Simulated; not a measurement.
**CH2BF3O: one molecule under many settings**

How do the results and run time of CH2BF3O respond when the settings are drawn wide?

Method: the settings change from run to run; program: unnamed code, Gaussian basis.

## Step 1: The geometry

The structure was relaxed beforehand with PBE0-D4 in a triple-zeta def2 set.

8 atoms, charge 0, spin multiplicity 1.

Atoms are counted from 1 here; the program's logs count them from 0.

Bond lengths: O1–C2 1.380 Å, O1–H7 0.962 Å, C2–F3 1.386 Å, C2–B4 1.595 Å, C2–H8 1.100 Å, B4–F5 1.314 Å, B4–F6 1.309 Å. Angles: C2–O1–H7 109.7°, O1–C2–F3 110.6°, O1–C2–B4 107.3°, O1–C2–H8 111.6°, F3–C2–B4 110.4°, F3–C2–H8 105.5°, B4–C2–H8 111.5°, C2–B4–F5 119.4°, C2–B4–F6 122.0°, F5–B4–F6 118.6°.

## Step 2: PBE-QIDH/ANO-RCC-VTZP

Options: high accuracy.

The input, in.yaml:

```yaml
crystal:
  periodic: [false, false, false]
  atoms:
    - {symbol: O, position_ang: [-0.197280, -1.323941, 0.466184]}
    - {symbol: C, position_ang: [0.446514, -0.164055, 0.086425]}
    - {symbol: F, position_ang: [1.166678, 0.362828, 1.146667]}
    - {symbol: B, position_ang: [-0.673508, 0.866042, -0.392153]}
    - {symbol: F, position_ang: [-1.258007, 0.689134, -1.556032]}
    - {symbol: F, position_ang: [-1.022952, 1.898274, 0.332973]}
    - {symbol: H, position_ang: [0.445402, -2.033054, 0.566411]}
    - {symbol: H, position_ang: [1.185355, -0.352227, -0.706173]}
basis:
  gaussian: {orbitals: ANO-RCC-VTZP}
hamiltonian: {xc: {name: PBE-QIDH}}
accuracy: high
output: {forces: true}
```

The run is started by

```console
$ dft run in.yaml --threads 4 --pin off --events-out ev --progress --plain --max-ram 10444MiB
```

Output, cut to the lines that bear on the results:

```text
Functional definition: PBE-QIDH
  name "PBE-QIDH"
  cite "Brémond, Sancho-García, Pérez-Jiménez & Adamo, J. Chem. Phys. 141, 031101 (2014) doi:10.1063/1.4890314"
  cite "Perdew, Burke & Ernzerhof, Phys. Rev. Lett. 77, 3865 (1996) doi:10.1103/PhysRevLett.77.3865"
[...]
4081 factors; integrals over basis functions are off by at most 3.0e-9 eV
[...]
mean field -11935.38983085 eV, -438.6174861860 hartree, gradient 3.6e-8 eV, S^2 0.000000; 0 other end points of the search recorded, 0 dependent functions left out
6 core orbitals not correlated: weight in the atoms' cores, before any rotation towards them, 1.000 or more for the frozen orbitals, at most 0.000 for the correlated occupied ones
reference -11935.38983288 eV, -438.6174862605 hartree; 18, 18 occupied and 184, 184 virtual orbitals, 4081 factors
second order -37.61424018 eV of doubles, -0.00000000 eV of singles
[...]
Total energy: -11947.92791294 eV, -439.0782522040 hartree
Relativity: scalar
Atom 0 at    -0.197280    -1.323941     0.466184 Å, force     0.328019    -0.076127    -0.005778 eV/Å
Atom 1 at     0.446514    -0.164055     0.086425 Å, force     0.174481     0.007523     0.012564 eV/Å
Atom 2 at     1.166678     0.362828     1.146667 Å, force    -0.205390    -0.146841    -0.256575 eV/Å
Atom 3 at    -0.673508     0.866042    -0.392153 Å, force    -0.138749     0.139248    -0.027719 eV/Å
Atom 4 at    -1.258007     0.689134    -1.556032 Å, force     0.150024     0.025073     0.280170 eV/Å
Atom 5 at    -1.022952     1.898274     0.332973 Å, force     0.091779    -0.257893    -0.171814 eV/Å
Atom 6 at     0.445402    -2.033054     0.566411 Å, force    -0.227294     0.282217    -0.037114 eV/Å
Atom 7 at     1.185355    -0.352227    -0.706173 Å, force    -0.172870     0.026799     0.206265 eV/Å
Dipole moment:     0.281415    -0.337542    -0.241620 e Å
```

Run time: 2.8 min. Hardware: 4 threads of Arm Neoverse V1, shared host; peak memory 1.7 GiB.

Largest force 0.364 eV/Å, dipole 2.41 D.

## Step 3: SPW92/def2-mTZVPP

Options: multiplicity 3, atoms shaken by 0.15 Å, high accuracy.

The input, in.yaml:

```yaml
crystal:
  periodic: [false, false, false]
  atoms:
    - {symbol: O, position_ang: [-0.026118, -1.392491, 0.539665]}
    - {symbol: C, position_ang: [0.423015, 0.046246, 0.093004]}
    - {symbol: F, position_ang: [0.939989, 0.397060, 1.272887]}
    - {symbol: B, position_ang: [-0.464825, 0.630781, -0.586370]}
    - {symbol: F, position_ang: [-1.317045, 0.355600, -1.584811]}
    - {symbol: F, position_ang: [-1.257263, 1.975678, 0.362004]}
    - {symbol: H, position_ang: [0.210446, -2.045315, 0.605181]}
    - {symbol: H, position_ang: [1.343140, -0.335844, -0.719351]}
basis:
  gaussian: {orbitals: def2-mTZVPP}
magnetization: {spin_polarized: true, initial_magnetization: 2}
hamiltonian: {xc: {name: SPW92}}
accuracy: high
output: {forces: true}
```

Launched as before.

Output, cut to the lines that bear on the results:

```text
Functional definition: SPW92
  name "SPW92"
  cite "Dirac, Proc. Camb. Phil. Soc. 26, 376 (1930) doi:10.1017/S0305004100016108"
  cite "Slater, Phys. Rev. 81, 385 (1951) doi:10.1103/PhysRev.81.385"
  cite "Perdew & Wang, Phys. Rev. B 45, 13244 (1992) doi:10.1103/PhysRevB.45.13244"
[...]
2919 factors; integrals over basis functions are off by at most 4.4e-9 eV
[...]
mean field -11854.63506972 eV, -435.6498034520 hartree, gradient 5.2e-8 eV, S^2 2.002452; 10 other end points of the search recorded, 0 dependent functions left out
[...]
reference -11854.63507326 eV, -435.6498035820 hartree; 25, 23 occupied and 119, 121 virtual orbitals, 2919 factors
Total energy: -11854.63507326 eV, -435.6498035820 hartree
Atom 0 at    -0.026118    -1.392491     0.539665 Å, force   -13.839420    35.618727    -2.883874 eV/Å
Atom 1 at     0.423015     0.046246     0.093004 Å, force    11.027488    -6.937014     6.237493 eV/Å
Atom 2 at     0.939989     0.397060     1.272887 Å, force     0.151429     0.906363    -0.517832 eV/Å
Atom 3 at    -0.464825     0.630781    -0.586370 Å, force   -12.159748     9.399474    -6.654674 eV/Å
Atom 4 at    -1.317045     0.355600    -1.584811 Å, force     1.362934     0.154587     0.791855 eV/Å
Atom 5 at    -1.257263     1.975678     0.362004 Å, force     1.461446    -2.544816    -1.461193 eV/Å
Atom 6 at     0.210446    -2.045315     0.605181 Å, force    13.610472   -36.893548     3.086229 eV/Å
Atom 7 at     1.343140    -0.335844    -0.719351 Å, force    -1.614600     0.296228     1.401996 eV/Å
Dipole moment:     0.637726    -0.714873    -0.169108 e Å
```

It took 9 s on 4 threads of Arm Neoverse V1, shared host; peak memory 0.6 GiB.

Largest force 39.445 eV/Å, dipole 4.67 D, ⟨S²⟩ 2.002.

## Step 4: RPA/cc-pVTZ

This run has coordinates scaled by 0.96, a point charge of 1.00 e beside it, correlated electrons set to all, the search for lower states set to light.

The input, in.yaml:

```yaml
crystal:
  periodic: [false, false, false]
  atoms:
    - {symbol: O, position_ang: [-0.189389, -1.270983, 0.447536]}
    - {symbol: C, position_ang: [0.428653, -0.157493, 0.082968]}
    - {symbol: F, position_ang: [1.120011, 0.348315, 1.100800]}
    - {symbol: B, position_ang: [-0.646567, 0.831400, -0.376467]}
    - {symbol: F, position_ang: [-1.207687, 0.661568, -1.493791]}
    - {symbol: F, position_ang: [-0.982034, 1.822343, 0.319654]}
    - {symbol: H, position_ang: [0.427586, -1.951732, 0.543755]}
    - {symbol: H, position_ang: [1.137940, -0.338138, -0.677926]}
basis:
  gaussian: {orbitals: cc-pVTZ, point_charges: [{charge: 1.00, position_ang: [4.348, -0.057, 0.224]}]}
hamiltonian: {xc: {name: HF}}
correlation: {method: rpa, electrons: all}
scf: {lower_state_search: light}
```

Same command.

Output:

```text
Functional definition: HF
  name "HF"
  cite "Fock, Z. Phys. 61, 126 (1930) doi:10.1007/BF01340294"
  parent pbe
  exchange = exact_x
  correlation = 0
1276 factors; integrals over basis functions are off by at most 7.9e-4 eV
mean field evaluation 1: about -11892.7882 eV, gradient 4.4e1 eV
mean field evaluation 2: about -11893.0079 eV, gradient 4.4e1 eV
mean field evaluation 4: about -11896.2230 eV, gradient 3.2e0 eV
mean field evaluation 8: about -11896.2589 eV, gradient 1.4e-1 eV
mean field -11896.25899803 eV, -437.1794546035 hartree, gradient 1.7e-6 eV, S^2 0.000000; 0 other end points of the search recorded, 0 dependent functions left out
reference -11896.25899803 eV, -437.1794546035 hartree; 24, 24 occupied and 184, 184 virtual orbitals, 1276 factors
Total energy: -11938.48965468 eV, -438.7314026106 hartree
```

Wall time 2.8 s (4 threads of Arm Neoverse V1, shared host); peak memory 0.43 GiB.

## Step 5: PBEsol/def2-TZVPP

This run has charge -1, multiplicity 2, restricted open-shell orbitals, a grid of angular degree 11, D4 dispersion.

The input, in.yaml:

```yaml
crystal:
  periodic: [false, false, false]
  atoms:
    - {symbol: O, position_ang: [-0.197280, -1.323941, 0.466184]}
    - {symbol: C, position_ang: [0.446514, -0.164055, 0.086425]}
    - {symbol: F, position_ang: [1.166678, 0.362828, 1.146667]}
    - {symbol: B, position_ang: [-0.673508, 0.866042, -0.392153]}
    - {symbol: F, position_ang: [-1.258007, 0.689134, -1.556032]}
    - {symbol: F, position_ang: [-1.022952, 1.898274, 0.332973]}
    - {symbol: H, position_ang: [0.445402, -2.033054, 0.566411]}
    - {symbol: H, position_ang: [1.185355, -0.352227, -0.706173]}
basis:
  gaussian: {orbitals: def2-TZVPP, final_grid: {core_spheres: 5, valence_spheres: 4, degree: 11}}
total_charge: -1
magnetization: {spin_polarized: false, initial_magnetization: 1}
hamiltonian: {xc: {name: PBEsol}, dispersion: d4}
```

The command is unchanged.

Output:

```text
Functional definition: PBEsol
  name "PBEsol"
  cite "Perdew et al., Phys. Rev. Lett. 100, 136406 (2008) doi:10.1103/PhysRevLett.100.136406"
  cite "Perdew, Burke & Ernzerhof, Phys. Rev. Lett. 77, 3865 (1996) doi:10.1103/PhysRevLett.77.3865"
  parent pbesol
  exchange = pbesol_x
  correlation = pbesol_c
1086 factors; their error is unknown
mean field evaluation 1: about -11897.2406 eV, gradient 3.9e1 eV
mean field evaluation 2: about -11885.9172 eV, gradient 8.5e1 eV
mean field evaluation 4: about -11899.6793 eV, gradient 1.2e1 eV
mean field evaluation 8: about -11900.1980 eV, gradient 1.4e-1 eV
mean field evaluation 16: about -11900.2393 eV, gradient 7.7e-3 eV
mean field evaluation 32: about -11688.7394 eV, gradient 3.1e2 eV
mean field -11900.23932108 eV, -437.3257287777 hartree, gradient 4.8e-5 eV, S^2 0.750000; 4 other end points of the search recorded, 0 dependent functions left out
reference -11900.23938150 eV, -437.3257309980 hartree; 25, 24 occupied and 189, 190 virtual orbitals, 1086 factors
Total energy: -11900.28557268 eV, -437.3274284928 hartree
```

Wall time 3.6 s (4 threads of Arm Neoverse V1, shared host); peak memory 0.3 GiB.

## Step 6: B97M-V/def2-TZVPP

in.yaml: that of step 5 with these lines changed.

```diff
@@ -12,5 +12,3 @@
 basis:
-  gaussian: {orbitals: def2-TZVPP, final_grid: {core_spheres: 5, valence_spheres: 4, degree: 11}}
-total_charge: -1
-magnetization: {spin_polarized: false, initial_magnetization: 1}
-hamiltonian: {xc: {name: PBEsol}, dispersion: d4}
+  gaussian: {orbitals: def2-TZVPP}
+hamiltonian: {xc: {name: B97M-V}}
```

Launched as before.

Output, cut to the lines that bear on the results:

```text
Functional definition: B97M-V
  name "B97M-V"
  cite "Mardirossian & Head-Gordon, J. Chem. Phys. 142, 074111 (2015) doi:10.1063/1.4907719"
  cite "Becke, J. Chem. Phys. 107, 8554 (1997) doi:10.1063/1.475007"
  cite "Vydrov & Van Voorhis, J. Chem. Phys. 133, 244103 (2010) doi:10.1063/1.3521275"
  # Of w^i u^j: cxij and so on, Table III.
[...]
  gx(w, u) = cx00 + cx01*u + cx02*u^2 + (cx10 + cx11*u)*w
  gss(w, u) = css00 + css02*u^2 + css10*w + (css32*w^3 + css42*w^4)*u^2
  gos(w, u) = cos00 + cos01*u + cos03*u^3 + cos10*w + cos32*w^3*u^2
[...]
      + integral(e_c_pw_mod_opposite_spin*gos(b97_w_opposite, b97_u_opposite)) + vv10(b, c)
1086 factors; their error is unknown
[...]
mean field -11948.55324215 eV, -439.1012326286 hartree, gradient 5.3e-5 eV, S^2 0.000000; 0 other end points of the search recorded, 0 dependent functions left out
reference -11948.55329718 eV, -439.1012346509 hartree; 24, 24 occupied and 190, 190 virtual orbitals, 1086 factors
Total energy: -11948.55329718 eV, -439.1012346509 hartree
```

Run time: 6.5 s. Hardware: 4 threads of Arm Neoverse V1, shared host; peak memory 0.3 GiB.

## Step 7: wB97/pcseg-2

Options: high accuracy.

in.yaml: that of step 6 with these lines changed.

```diff
@@ -12,3 +12,4 @@
 basis:
-  gaussian: {orbitals: def2-TZVPP}
-hamiltonian: {xc: {name: B97M-V}}
+  gaussian: {orbitals: pcseg-2}
+hamiltonian: {xc: {name: wB97}}
+accuracy: high
```

The command is unchanged.

Output, cut to the lines that bear on the results:

```text
Functional definition: wB97
  name "wB97"
  cite "Chai & Head-Gordon, J. Chem. Phys. 128, 084106 (2008) doi:10.1063/1.2834918"
  cite "Becke, J. Chem. Phys. 107, 8554 (1997) doi:10.1063/1.475007"
[...]
  # The coefficients of nought are those of the uniform gas.
[...]
      + integral(e_c_pw_opposite_spin*poly(b97_u_opposite, 1, cos1, cos2, cos3, cos4))
3730 factors; integrals over basis functions are off by at most 4.4e-9 eV
629 factors; integrals over basis functions are off by at most 1.9e-9 eV
[...]
mean field -11949.80369946 eV, -439.1471860873 hartree, gradient 2.5e-8 eV, S^2 0.000000; 0 other end points of the search recorded, 0 dependent functions left out
reference -11949.80369827 eV, -439.1471860437 hartree; 24, 24 occupied and 184, 184 virtual orbitals, 3730 factors
Total energy: -11949.80369827 eV, -439.1471860437 hartree
```

Wall time 19 s (4 threads of Arm Neoverse V1, shared host); peak memory 1.4 GiB.

## Step 8: B2GP-PLYP/cc-pVTZ

in.yaml: that of step 7 with these lines changed.

```diff
@@ -12,4 +12,4 @@
 basis:
-  gaussian: {orbitals: pcseg-2}
-hamiltonian: {xc: {name: wB97}}
-accuracy: high
+  gaussian: {orbitals: cc-pVTZ}
+hamiltonian: {xc: {name: B2GP-PLYP}}
+output: {forces: true}
```

Launched as before.

Output, cut to the lines that bear on the results:

```text
Functional definition: B2GP-PLYP
  name "B2GP-PLYP"
  cite "Karton, Tarnopolsky, Lamère, Schatz & Martin, J. Phys. Chem. A 112, 12868 (2008) doi:10.1021/jp801805p"
  cite "Becke, Phys. Rev. A 38, 3098 (1988) doi:10.1103/PhysRevA.38.3098"
  cite "Lee, Yang & Parr, Phys. Rev. B 37, 785 (1988) doi:10.1103/PhysRevB.37.785"
[...]
1276 factors; integrals over basis functions are off by at most 8.8e-4 eV
[...]
mean field -11928.47209287 eV, -438.3632640043 hartree, gradient 4.4e-6 eV, S^2 0.000000; 0 other end points of the search recorded, 0 dependent functions left out
6 core orbitals not correlated: weight in the atoms' cores, before any rotation towards them, 1.000 or more for the frozen orbitals, at most 0.000 for the correlated occupied ones
reference -11928.47219070 eV, -438.3632675994 hartree; 18, 18 occupied and 184, 184 virtual orbitals, 1276 factors
second order -38.28637601 eV of doubles, -0.00000000 eV of singles
[...]
Total energy: -11942.25528606 eV, -438.8697870115 hartree
Atom 0 at    -0.197280    -1.323941     0.466184 Å, force    -0.023157    -0.247042     0.057721 eV/Å
Atom 1 at     0.446514    -0.164055     0.086425 Å, force     0.203597     0.096757    -0.323588 eV/Å
Atom 2 at     1.166678     0.362828     1.146667 Å, force     0.026062     0.038351     0.064395 eV/Å
Atom 3 at    -0.673508     0.866042    -0.392153 Å, force     0.016338    -0.011955     0.033763 eV/Å
Atom 4 at    -1.258007     0.689134    -1.556032 Å, force     0.009526    -0.007135     0.011382 eV/Å
Atom 5 at    -1.022952     1.898274     0.332973 Å, force     0.000694    -0.009743    -0.001384 eV/Å
Atom 6 at     0.445402    -2.033054     0.566411 Å, force    -0.080218     0.114694    -0.010310 eV/Å
Atom 7 at     1.185355    -0.352227    -0.706173 Å, force    -0.152842     0.026074     0.168020 eV/Å
Dipole moment:     0.279838    -0.335054    -0.223989 e Å
```

Run time: 9.5 s. Hardware: 4 threads of Arm Neoverse V1, shared host; peak memory 0.67 GiB.

Largest force 0.394 eV/Å, dipole 2.36 D.

## Step 9: PBE/def2-mTZVP

Set apart from the defaults: D3(BJ) dispersion.

in.yaml: that of step 8 with these lines changed.

```diff
@@ -12,4 +12,3 @@
 basis:
-  gaussian: {orbitals: cc-pVTZ}
-hamiltonian: {xc: {name: B2GP-PLYP}}
-output: {forces: true}
+  gaussian: {orbitals: def2-mTZVP}
+hamiltonian: {xc: {name: PBE}, dispersion: d3bj}
```

Launched as before.

Output:

```text
Functional definition: PBE
  name "PBE"
  cite "Perdew, Burke & Ernzerhof, Phys. Rev. Lett. 77, 3865 (1996) doi:10.1103/PhysRevLett.77.3865"
  parent pbe
  parameter kappa = 0.804
  parameter beta = 0.06672455060314922
  exchange = pbe_x(kappa = kappa, mu = beta*pi^2/3)
  correlation = pbe_c(beta = beta)
1027 factors; their error is unknown
mean field evaluation 1: about -11932.5430 eV, gradient 6.5e1 eV
mean field evaluation 2: about -11917.4155 eV, gradient 1.1e2 eV
mean field evaluation 4: about -11939.0701 eV, gradient 6.2e0 eV
mean field evaluation 8: about -11939.1304 eV, gradient 1.2e-1 eV
mean field evaluation 16: about -11939.1058 eV, gradient 3.1e-4 eV
mean field -11939.10575673 eV, -438.7540439434 hartree, gradient 8.5e-5 eV, S^2 0.000000; 0 other end points of the search recorded, 0 dependent functions left out
reference -11939.10579522 eV, -438.7540453576 hartree; 24, 24 occupied and 101, 101 virtual orbitals, 1027 factors
Total energy: -11939.21924903 eV, -438.7582147086 hartree
```

It took 0.95 s on 4 threads of Arm Neoverse V1, shared host.

## Step 10: PBE0/cc-pVTZ

Set apart from the defaults: multiplicity 3, restricted open-shell orbitals, density fitting with cc-pVTZ-jkfit, D3(BJ) dispersion, high accuracy.

in.yaml: that of step 9 with these lines changed.

```diff
@@ -12,3 +12,6 @@
 basis:
-  gaussian: {orbitals: def2-mTZVP}
-hamiltonian: {xc: {name: PBE}, dispersion: d3bj}
+  gaussian: {orbitals: cc-pVTZ, fitting: {mean_field: cc-pVTZ-jkfit}}
+magnetization: {spin_polarized: false, initial_magnetization: 2}
+hamiltonian: {xc: {name: PBE0}, dispersion: d3bj}
+accuracy: high
+output: {forces: true}
```

Launched as before.

Output, cut to the lines that bear on the results:

```text
Functional definition: PBE0
  name "PBE0"
  cite "Adamo & Barone, J. Chem. Phys. 110, 6158 (1999) doi:10.1063/1.478522"
  cite "Perdew, Burke & Ernzerhof, Phys. Rev. Lett. 77, 3865 (1996) doi:10.1103/PhysRevLett.77.3865"
  parent pbe
[...]
534 factors; integrals over basis functions are off by at most 8.3e-1 eV
[...]
mean field -11932.39489498 eV, -438.5074243227 hartree, gradient 5.2e-8 eV, S^2 2.000000; 3 other end points of the search recorded, 0 dependent functions left out
[...]
reference -11932.39489810 eV, -438.5074244374 hartree; 25, 23 occupied and 183, 185 virtual orbitals, 534 factors
Total energy: -11932.49015640 eV, -438.5109251155 hartree
Atom 0 at    -0.197280    -1.323941     0.466184 Å, force     0.250414     1.927554    -0.994732 eV/Å
Atom 1 at     0.446514    -0.164055     0.086425 Å, force     0.581676    -1.455339     3.552272 eV/Å
Atom 2 at     1.166678     0.362828     1.146667 Å, force    -0.971688    -0.500466    -1.255551 eV/Å
Atom 3 at    -0.673508     0.866042    -0.392153 Å, force    -0.706159     0.999197    -0.562106 eV/Å
Atom 4 at    -1.258007     0.689134    -1.556032 Å, force    -0.204155    -0.863066    -1.576589 eV/Å
Atom 5 at    -1.022952     1.898274     0.332973 Å, force     0.083804     1.237472     1.470909 eV/Å
Atom 6 at     0.445402    -2.033054     0.566411 Å, force     0.831809    -1.284801     0.502004 eV/Å
Atom 7 at     1.185355    -0.352227    -0.706173 Å, force     0.134299    -0.060551    -1.136208 eV/Å
Dipole moment:     0.596333    -0.496336    -0.021448 e Å
```

Wall time 9.5 s (4 threads of Arm Neoverse V1, shared host); peak memory 0.65 GiB.

Largest force 3.883 eV/Å, dipole 3.73 D.

## Step 11: The runs in one table

| level | charge | multiplicity | geometry | functions | energy (eV) | time |
| --- | --- | --- | --- | --- | --- | --- |
| PBE-QIDH/ANO-RCC-VTZP | 0 | 1 | relaxed | 208 | -11947.928 | 2.8 min |
| SPW92/def2-mTZVPP | 0 | 3 | shaken | 144 | -11854.635 | 9 s |
| RPA/cc-pVTZ | 0 | 1 | scaled, point charge | 208 | -11938.490 | 2.8 s |
| PBEsol/def2-TZVPP | -1 | 2 | relaxed | 214 | -11900.286 | 3.6 s |
| B97M-V/def2-TZVPP | 0 | 1 | relaxed | 214 | -11948.553 | 6.5 s |
| wB97/pcseg-2 | 0 | 1 | relaxed | 208 | -11949.804 | 19 s |
| B2GP-PLYP/cc-pVTZ | 0 | 1 | relaxed | 208 | -11942.255 | 9.5 s |
| PBE/def2-mTZVP | 0 | 1 | relaxed | 125 | -11939.219 | 0.95 s |
| PBE0/cc-pVTZ | 0 | 3 | relaxed | 208 | -11932.490 | 9.5 s |

## Step 12: Results

| quantity | value |
| --- | --- |
| runs | 9 |
| quickest | PBE/def2-mTZVP, 0.95 s |
| slowest | PBE-QIDH/ANO-RCC-VTZP, 2.8 min |
| spread of total energies, same state and geometry | 10.6 eV |
| dipole, same state and geometry | 2.36 to 2.41 D |

What this shows: PBE-QIDH/ANO-RCC-VTZP took 177 times as long as PBE/def2-mTZVP. The jobs differ in tasks and options as well as level. The totals spread over 11 eV; they can't be compared across methods or bases. At the PBE0-D4/def2-TZVP geometry and in the same state, the sound runs without point charges leave forces up to 0.39 eV/Å (B2GP-PLYP/cc-pVTZ).
